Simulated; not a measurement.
# SiGeNH+ (doublet): one geometry, many settings

What do other methods and options give for SiGeNH+ (doublet) at this geometry, and how long do they take?

Computed with an electronic-structure code, Gaussian basis. Level: the settings change from run to run.

19 further runs of the same task are left out: 11 that didn't finish, 8 set aside as unsound or not needed.

## (1) The system

The geometry is a PBE0/def2-TZVP stationary point (not a proven minimum) of the parent state, kept for this charge and spin. No spin-orbit coupling is included. The filled d shell of Ge may be among the frozen orbitals whatever the setting's name suggests; the logs give the count.

4 atoms, charge 1, spin multiplicity 2.

Atoms are counted from 1 here; the program's logs count them from 0.

Bond lengths: Ge1–Si2 2.422 Å, Ge1–H4 1.593 Å, Si2–N3 1.574 Å. Angles: Si2–Ge1–H4 85.9°, Ge1–Si2–N3 171.2°.

Coordinates:

```
atom    x (Å)     y (Å)     z (Å)
 Ge1  0.00000  -0.04216   1.06953
 Si2  0.00000   0.08818  -1.34946
  N3  0.00000  -0.06974  -2.91573
  H4  0.00000   1.55054   1.04155
```

## (2) HF/cc-pVDZ

File in.yaml:

```yaml
crystal:
  periodic: [false, false, false]
  atoms:
    - {symbol: Ge, position_ang: [0.000000, -0.042164, 1.069525]}
    - {symbol: Si, position_ang: [0.000000, 0.088185, -1.349461]}
    - {symbol: N, position_ang: [0.000000, -0.069735, -2.915733]}
    - {symbol: H, position_ang: [0.000000, 1.550544, 1.041546]}
basis:
  gaussian: {orbitals: cc-pVDZ}
total_charge: 1
magnetization: {spin_polarized: false, initial_magnetization: 1}
hamiltonian: {xc: hf}
output: {forces: true, orbitals: {seedname: orbitals}}
```

Run with:

```
dft run in.yaml --threads 1 --pin off --events-out ev --progress --plain --max-ram 2393MiB
```

Log (excerpt; [...] marks lines left out):

```text
Functional definition: HF
  name "HF"
  cite "Fock, Z. Phys. 61, 126 (1930) doi:10.1007/BF01340294"
  parent pbe
[...]
693 factors; integrals over basis functions are off by at most 1.1e-3 eV
[...]
mean field -65820.82084775 eV, -2418.8705512000 hartree, gradient 3.0e-6 eV, S^2 0.750000; 4 other end points of the search recorded, 0 dependent functions left out
[...]
reference -65820.82084775 eV, -2418.8705512000 hartree; 27, 26 occupied and 37, 38 virtual orbitals, 693 factors
Total energy: -65820.82084775 eV, -2418.8705512000 hartree
Atom 0 at     0.000000    -0.042164     1.069525 Å, force    -0.000000     0.179621     1.622936 eV/Å
Atom 1 at     0.000000     0.088185    -1.349461 Å, force     0.000000     0.284511     0.251394 eV/Å
Atom 2 at     0.000000    -0.069735    -2.915733 Å, force    -0.000000    -0.161895    -1.800870 eV/Å
Atom 3 at     0.000000     1.550544     1.041546 Å, force     0.000000    -0.302237    -0.073460 eV/Å
Dipole moment:    -0.000000     0.154429     0.532772 e Å
```

Wall time 4.7 s (1 thread of Arm Neoverse V2, shared host).

## (3) HF/cc-pVDZ

Edit in.yaml of step 2 so:

```diff
@@ -12,2 +12,3 @@
 hamiltonian: {xc: hf}
-output: {forces: true, orbitals: {seedname: orbitals}}
+scf: {lower_state_search: full}
+output: {orbitals: {seedname: orbitals}}
```

The command is unchanged.

Log (excerpt; [...] marks lines left out):

```text
Functional definition: HF
  name "HF"
  cite "Fock, Z. Phys. 61, 126 (1930) doi:10.1007/BF01340294"
  parent pbe
[...]
693 factors; integrals over basis functions are off by at most 1.1e-3 eV
[...]
mean field -65820.82084775 eV, -2418.8705512000 hartree, gradient 3.0e-6 eV, S^2 0.750000; 10 other end points of the search recorded, 0 dependent functions left out
reference -65820.82084775 eV, -2418.8705512000 hartree; 27, 26 occupied and 37, 38 virtual orbitals, 693 factors
Total energy: -65820.82084775 eV, -2418.8705512000 hartree
```

It took 7 s on 1 thread of Arm Neoverse V2, shared host.

## (4) CISD/cc-pVDZ

Edit in.yaml of step 3 so:

```diff
@@ -11,4 +11,4 @@
 magnetization: {spin_polarized: false, initial_magnetization: 1}
-hamiltonian: {xc: hf}
-scf: {lower_state_search: full}
-output: {orbitals: {seedname: orbitals}}
+correlation: {active_space: {ras: {orbitals: [6, 1, 37], electrons: 13, max_holes: 2, max_particles: 2}, fixed_orbitals: true}}
+accuracy: high
+output: {forces: true}
```

The command is unchanged.

Log (excerpt; [...] marks lines left out):

```text
Functional definition: HF
  name "HF"
  cite "Fock, Z. Phys. 61, 126 (1930) doi:10.1007/BF01340294"
  parent pbe
[...]
1307 factors; integrals over basis functions are off by at most 4.4e-9 eV
[...]
mean field -65820.82096567 eV, -2418.8705555335 hartree, gradient 3.8e-8 eV, S^2 0.750000; 15 other end points of the search recorded, 0 dependent functions left out
reference -65820.82096567 eV, -2418.8705555335 hartree; 27, 26 occupied and 37, 38 virtual orbitals, 1307 factors
state -65828.51724420 eV, -2419.1533885527 hartree
[...]
Total energy: -65828.51724420 eV, -2419.1533885527 hartree
Atom 0 at     0.000000    -0.042164     1.069525 Å, force     0.000000    -0.008222     1.413027 eV/Å
Atom 1 at     0.000000     0.088185    -1.349461 Å, force    -0.000000     0.538974     2.217013 eV/Å
Atom 2 at     0.000000    -0.069735    -2.915733 Å, force     0.000000    -0.369749    -3.497476 eV/Å
Atom 3 at     0.000000     1.550544     1.041546 Å, force     0.000000    -0.161003    -0.132563 eV/Å
Dipole moment:    -0.000000     0.119016     0.406588 e Å
```

Run time: 20 s. Hardware: 1 thread of Arm Neoverse V2, shared host; peak memory 0.26 GiB.

From the report: 67,617 determinants.

## (5) CCSD on ROHF/cc-pVDZ

File in.yaml:

```yaml
crystal:
  periodic: [false, false, false]
  atoms:
    - {symbol: Ge, position_ang: [0.000000, -0.042164, 1.069525]}
    - {symbol: Si, position_ang: [0.000000, 0.088185, -1.349461]}
    - {symbol: N, position_ang: [0.000000, -0.069735, -2.915733]}
    - {symbol: H, position_ang: [0.000000, 1.550544, 1.041546]}
basis:
  gaussian: {orbitals: cc-pVDZ, point_charges: [{charge: 1.00, position_ang: [4.538, -0.620, -0.224]}]}
total_charge: 1
magnetization: {spin_polarized: false, initial_magnetization: 1}
correlation: {method: ccsd, electrons: outside_noble_gas}
```

Launched as before.

Log (excerpt; [...] marks lines left out):

```text
Functional definition: HF
  name "HF"
  cite "Fock, Z. Phys. 61, 126 (1930) doi:10.1007/BF01340294"
  parent pbe
[...]
693 factors; integrals over basis functions are off by at most 1.1e-3 eV
[...]
mean field -65817.71870430 eV, -2418.7565495311 hartree, gradient 1.9e-6 eV, S^2 0.750000; 12 other end points of the search recorded, 0 dependent functions left out
[...]
determinant -65817.71870430 eV, -2418.7565495311 hartree, with singles and doubles -65826.48570990 eV, -2419.0787310443 hartree
determinant -65817.42667137 eV, -2418.7458175186 hartree, with singles and doubles -65826.11752544 eV, -2419.0652005149 hartree
determinant -65816.85770669 eV, -2418.7249084525 hartree, with singles and doubles -65826.13322665 eV, -2419.0657775237 hartree
determinant -65814.61117021 eV, -2418.6423497596 hartree, with singles and doubles -65823.44980098 eV, -2418.9671634493 hartree
[...]
determinant -65816.85770669 eV, -2418.7249084525 hartree, with singles and doubles -65826.16495280 eV, -2419.0669434384 hartree
determinant -65817.50535364 eV, -2418.7487090388 hartree, with singles and doubles -65826.47941948 eV, -2419.0784998757 hartree
determinant -65817.50535364 eV, -2418.7487090388 hartree, with singles and doubles -65826.48487841 eV, -2419.0787004874 hartree
unrestricted determinant -65818.31048839 eV, -2418.7782971952 hartree, S^2 1.4212
20 core orbitals not correlated: weight in the atoms' cores, before any rotation towards them, 1.000 or more for the frozen orbitals, at most 0.000 for the correlated occupied ones
reference -65817.71870430 eV, -2418.7565495311 hartree; 7, 6 occupied and 37, 38 virtual orbitals, 693 factors
second order -7.64528424 eV of doubles, -0.05447508 eV of singles
cycle   1  -8.77418036 eV  change   -3.5e-7 eV  update   8.9e-6
WARN: the results are in doubt because among natural orbitals full CI differs from the method by -0.103 eV
Total energy: -65826.49288467 eV, -2419.0789947121 hartree
In doubt: among natural orbitals full CI differs from the method by -0.103 eV
```

Wall time 37 s (1 thread of Arm Neoverse V2, shared host).

From the report: correlation -8.7742 eV; T1 0.037; largest double amplitude 0.08. The program marks this result as in doubt; its last lines say why.

## (6) MP2 on UHF/STO-3G

File in.yaml:

```yaml
crystal:
  periodic: [false, false, false]
  atoms:
    - {symbol: Ge, position_ang: [0.000000, -0.042164, 1.069525]}
    - {symbol: Si, position_ang: [0.000000, 0.088185, -1.349461]}
    - {symbol: N, position_ang: [0.000000, -0.069735, -2.915733]}
    - {symbol: H, position_ang: [0.000000, 1.550544, 1.041546]}
basis:
  gaussian: {orbitals: STO-3G}
total_charge: 1
magnetization: {spin_polarized: true, initial_magnetization: 1}
correlation: {method: mp2, electrons: all}
accuracy: high
output: {forces: true}
```

Launched as before.

Log (excerpt; [...] marks lines left out):

```text
Functional definition: HF
  name "HF"
  cite "Fock, Z. Phys. 61, 126 (1930) doi:10.1007/BF01340294"
  parent pbe
[...]
494 factors; integrals over basis functions are off by at most 9.9e-9 eV
[...]
mean field -65071.98474640 eV, -2391.3513320549 hartree, gradient 3.3e-8 eV, S^2 1.454448; 20 other end points of the search recorded, 0 dependent functions left out
reference -65071.98474640 eV, -2391.3513320549 hartree; 27, 26 occupied and 6, 7 virtual orbitals, 494 factors
second order -2.25351072 eV of doubles, -0.00000000 eV of singles
[...]
WARN: the results are in doubt because the forces break the atoms' symmetry
Total energy: -65074.23825713 eV, -2391.4341470464 hartree
Atom 0 at     0.000000    -0.042164     1.069525 Å, force    -0.070061     1.358455     0.178616 eV/Å
Atom 1 at     0.000000     0.088185    -1.349461 Å, force     0.232509     0.812804     5.742966 eV/Å
Atom 2 at     0.000000    -0.069735    -2.915733 Å, force    -0.140979    -0.664163    -5.804942 eV/Å
Atom 3 at     0.000000     1.550544     1.041546 Å, force    -0.021469    -1.507096    -0.116639 eV/Å
Dipole moment:    -0.023774     0.231517    -0.008916 e Å
In doubt: the forces break the atoms' symmetry
```

It took 3.8 s on 1 thread of Arm Neoverse V2, shared host.

From the report: ⟨S²⟩ of the determinant 1.454 (pure doublet: 0.75). The determinant is far from a pure spin state, so its energy mixes those of several spin states (harmless only where they are near-degenerate, as at dissociation). Mind the lines of doubt at the end of the log.

## (7) HF/6-31G

Edit in.yaml of step 6 so:

```diff
@@ -8,7 +8,6 @@
 basis:
-  gaussian: {orbitals: STO-3G}
+  gaussian: {orbitals: 6-31G}
 total_charge: 1
-magnetization: {spin_polarized: true, initial_magnetization: 1}
-correlation: {method: mp2, electrons: all}
-accuracy: high
-output: {forces: true}
+magnetization: {spin_polarized: false, initial_magnetization: 1}
+hamiltonian: {xc: hf}
+output: {orbitals: {seedname: orbitals}}
```

The command is unchanged.

Log (excerpt; [...] marks lines left out):

```text
Functional definition: HF
  name "HF"
  cite "Fock, Z. Phys. 61, 126 (1930) doi:10.1007/BF01340294"
  parent pbe
[...]
555 factors; integrals over basis functions are off by at most 4.1e-4 eV
[...]
mean field -65810.04565452 eV, -2418.4745701527 hartree, gradient 1.3e-5 eV, S^2 0.750000; 4 other end points of the search recorded, 0 dependent functions left out
reference -65810.04565452 eV, -2418.4745701527 hartree; 27, 26 occupied and 26, 27 virtual orbitals, 555 factors
Total energy: -65810.04565452 eV, -2418.4745701527 hartree
```

It took 2.4 s on 1 thread of Arm Neoverse V2, shared host.

## (8) BCCD on UHF/cc-pVDZ

Edit in.yaml of step 7 so:

```diff
@@ -8,6 +8,7 @@
 basis:
-  gaussian: {orbitals: 6-31G}
+  gaussian: {orbitals: cc-pVDZ, fitting: {mean_field: def2-universal-jkfit}}
 total_charge: 1
-magnetization: {spin_polarized: false, initial_magnetization: 1}
-hamiltonian: {xc: hf}
-output: {orbitals: {seedname: orbitals}}
+magnetization: {spin_polarized: true, initial_magnetization: 1}
+hamiltonian: {pseudopotentials: {relativity: none}}
+correlation: {method: bccd, electrons: outside_noble_gas}
+accuracy: high
```

Same command.

Log (excerpt; [...] marks lines left out):

```text
Functional definition: HF
  name "HF"
  cite "Fock, Z. Phys. 61, 126 (1930) doi:10.1007/BF01340294"
  parent pbe
[...]
489 factors; integrals over basis functions are off by at most 4.1e-1 eV
[...]
mean field -65821.31289364 eV, -2418.8886335528 hartree, gradient 8.6e-8 eV, S^2 1.346405; 27 other end points of the search recorded, 0 dependent functions left out
determinant -65821.31289364 eV, -2418.8886335528 hartree, with singles and doubles -65829.47934906 eV, -2419.1887452542 hartree
determinant -65820.87755382 eV, -2418.8726351097 hartree, with singles and doubles -65829.46290694 eV, -2419.1881410174 hartree
determinant -65820.85134409 eV, -2418.8716719198 hartree, with singles and doubles -65829.26090179 eV, -2419.1807174652 hartree
determinant -65820.83033757 eV, -2418.8708999444 hartree, with singles and doubles -65829.12680586 eV, -2419.1757895306 hartree
[...]
determinant -65820.87755382 eV, -2418.8726351097 hartree, with singles and doubles -65829.50555079 eV, -2419.1897081502 hartree
determinant -65820.85134409 eV, -2418.8716719198 hartree, with singles and doubles -65829.28158284 eV, -2419.1814774797 hartree
determinant -65820.83033757 eV, -2418.8708999444 hartree, with singles and doubles -65829.20295401 eV, -2419.1785879235 hartree
20 core orbitals not correlated: weight in the atoms' cores, before any rotation towards them, 1.000 or more for the frozen orbitals, at most 0.000 for the correlated occupied ones
reference -65821.31289364 eV, -2418.8886335528 hartree; 7, 6 occupied and 37, 38 virtual orbitals, 489 factors
second order -6.47763965 eV of doubles, -0.00000000 eV of singles
cycle   1  -8.15538665 eV  change    7.5e-2 eV  update   7.6e-2
[...]
cycle  42  -8.18132660 eV  change    1.3e-9 eV  update   1.4e-9
WARN: the results are in doubt because among natural orbitals full CI differs from the method by -0.172 eV
Total energy: -65829.49422024 eV, -2419.1892917600 hartree
In doubt: among natural orbitals full CI differs from the method by -0.172 eV
```

Wall time 61 s (1 thread of Arm Neoverse V2, shared host).

From the report: ⟨S²⟩ of the determinant 1.346 (pure doublet: 0.75); correlation -8.1813 eV; largest double amplitude 0.08. The determinant is far from a pure spin state, so its energy mixes those of several spin states (harmless only where they are near-degenerate, as at dissociation). The program marks this result as in doubt; its last lines say why.

## (9) BCCD on ROHF/cc-pVDZ

File in.yaml:

```yaml
crystal:
  periodic: [false, false, false]
  atoms:
    - {symbol: Ge, position_ang: [0.000000, -0.042164, 1.069525]}
    - {symbol: Si, position_ang: [0.000000, 0.088185, -1.349461]}
    - {symbol: N, position_ang: [0.000000, -0.069735, -2.915733]}
    - {symbol: H, position_ang: [0.000000, 1.550544, 1.041546]}
basis:
  gaussian: {orbitals: cc-pVDZ}
total_charge: 1
magnetization: {spin_polarized: false, initial_magnetization: 1}
correlation: {method: bccd, electrons: outside_noble_gas, diis_vectors: 4}
scf: {lower_state_search: light}
output: {forces: true}
```

The command is unchanged.

Log (excerpt; [...] marks lines left out):

```text
Functional definition: HF
  name "HF"
  cite "Fock, Z. Phys. 61, 126 (1930) doi:10.1007/BF01340294"
  parent pbe
[...]
693 factors; integrals over basis functions are off by at most 1.1e-3 eV
[...]
mean field -65820.82084775 eV, -2418.8705512000 hartree, gradient 2.4e-6 eV, S^2 0.750000; 16 other end points of the search recorded, 0 dependent functions left out
[...]
determinant -65820.82084775 eV, -2418.8705512000 hartree, with singles and doubles -65829.53601385 eV, -2419.1908276470 hartree
determinant -65820.63778835 eV, -2418.8638238913 hartree, with singles and doubles -65829.27417609 eV, -2419.1812052867 hartree
determinant -65819.94179040 eV, -2418.8382464384 hartree, with singles and doubles -65829.15872123 eV, -2419.1769623988 hartree
determinant -65817.47418046 eV, -2418.7475634456 hartree, with singles and doubles -65826.61685902 eV, -2419.0835506857 hartree
[...]
reference -65820.82084775 eV, -2418.8705512000 hartree; 7, 6 occupied and 37, 38 virtual orbitals, 693 factors
second order -7.59968266 eV of doubles, -0.05345899 eV of singles
cycle   1  -8.65690273 eV  change    6.5e-2 eV  update   3.2e-2
[...]
cycle   9  -8.67528716 eV  change   -2.1e-8 eV  update   6.4e-8
WARN: the results are in doubt because among natural orbitals full CI differs from the method by -0.127 eV
[...]
Total energy: -65829.49613491 eV, -2419.1893621227 hartree
Atom 0 at     0.000000    -0.042164     1.069525 Å, force    -0.000000    -0.144260     1.322940 eV/Å
Atom 1 at     0.000000     0.088185    -1.349461 Å, force     0.000000     0.615062     2.995398 eV/Å
Atom 2 at     0.000000    -0.069735    -2.915733 Å, force    -0.000000    -0.448597    -4.189387 eV/Å
Atom 3 at     0.000000     1.550544     1.041546 Å, force    -0.000000    -0.022205    -0.128952 eV/Å
Dipole moment:    -0.000000     0.105175     0.370133 e Å
In doubt: among natural orbitals full CI differs from the method by -0.127 eV
```

Wall time 51 s (1 thread of Arm Neoverse V2, shared host); peak memory 0.31 GiB.

From the report: correlation -8.6753 eV; largest double amplitude 0.08. Mind the lines of doubt at the end of the log.

## (10) MP2 on ROHF/cc-pVDZ

Edit in.yaml of step 9 so:

```diff
@@ -11,4 +11,3 @@
 magnetization: {spin_polarized: false, initial_magnetization: 1}
-correlation: {method: bccd, electrons: outside_noble_gas, diis_vectors: 4}
-scf: {lower_state_search: light}
+correlation: {method: mp2, electrons: outside_noble_gas}
 output: {forces: true}
```

The command is unchanged.

Log (excerpt; [...] marks lines left out):

```text
Functional definition: HF
  name "HF"
  cite "Fock, Z. Phys. 61, 126 (1930) doi:10.1007/BF01340294"
  parent pbe
[...]
693 factors; integrals over basis functions are off by at most 1.1e-3 eV
[...]
mean field -65820.82084775 eV, -2418.8705512000 hartree, gradient 2.4e-6 eV, S^2 0.750000; 15 other end points of the search recorded, 0 dependent functions left out
[...]
unrestricted determinant -65821.31477410 eV, -2418.8887026586 hartree, S^2 1.3465
20 core orbitals not correlated: weight in the atoms' cores, before any rotation towards them, 1.000 or more for the frozen orbitals, at most 0.000 for the correlated occupied ones
reference -65820.82084775 eV, -2418.8705512000 hartree; 7, 6 occupied and 37, 38 virtual orbitals, 693 factors
second order -7.59968266 eV of doubles, -0.05345899 eV of singles
[...]
Total energy: -65828.47398940 eV, -2419.1517989682 hartree
Atom 0 at     0.000000    -0.042164     1.069525 Å, force    -0.000000    -0.093663     1.292028 eV/Å
Atom 1 at     0.000000     0.088185    -1.349461 Å, force     0.000000     0.701980     3.468397 eV/Å
Atom 2 at     0.000000    -0.069735    -2.915733 Å, force    -0.000000    -0.503664    -4.593001 eV/Å
Atom 3 at     0.000000     1.550544     1.041546 Å, force     0.000000    -0.104653    -0.167424 eV/Å
Dipole moment:     0.000000     0.111852     0.324813 e Å
```

It took 11 s on 1 thread of Arm Neoverse V2, shared host.

## (11) The runs in one table

 † marks a result that the program doubts.

```
                                         level         correlated  functions  energy (eV)   time
                                    HF/cc-pVDZ                            64  -65820.8208  4.7 s
                                    HF/cc-pVDZ                            64  -65820.8208    7 s
                                  CISD/cc-pVDZ  outside noble gas         64  -65828.5172   20 s
CCSD on ROHF/cc-pVDZ (beside a point charge) †  outside noble gas         64  -65826.4929   37 s
                           MP2 on UHF/STO-3G †                all         33  -65074.2383  3.8 s
                                      HF/6-31G                            53  -65810.0457  2.4 s
                         BCCD on UHF/cc-pVDZ †  outside noble gas         64  -65829.4942   61 s
                        BCCD on ROHF/cc-pVDZ †  outside noble gas         64  -65829.4961   51 s
                           MP2 on ROHF/cc-pVDZ  outside noble gas         64  -65828.4740   11 s
```

## (12) What came out

| quantity | value |
| --- | --- |
| runs | 9 |
| quickest | HF/6-31G, 2.4 s |
| slowest | BCCD on UHF/cc-pVDZ †, 61 s |

Total energies in different bases, with other cores or another treatment of relativity can't be set against each other. BCCD on UHF/cc-pVDZ † took 25 times as long as HF/6-31G; the jobs differ in more than the method.
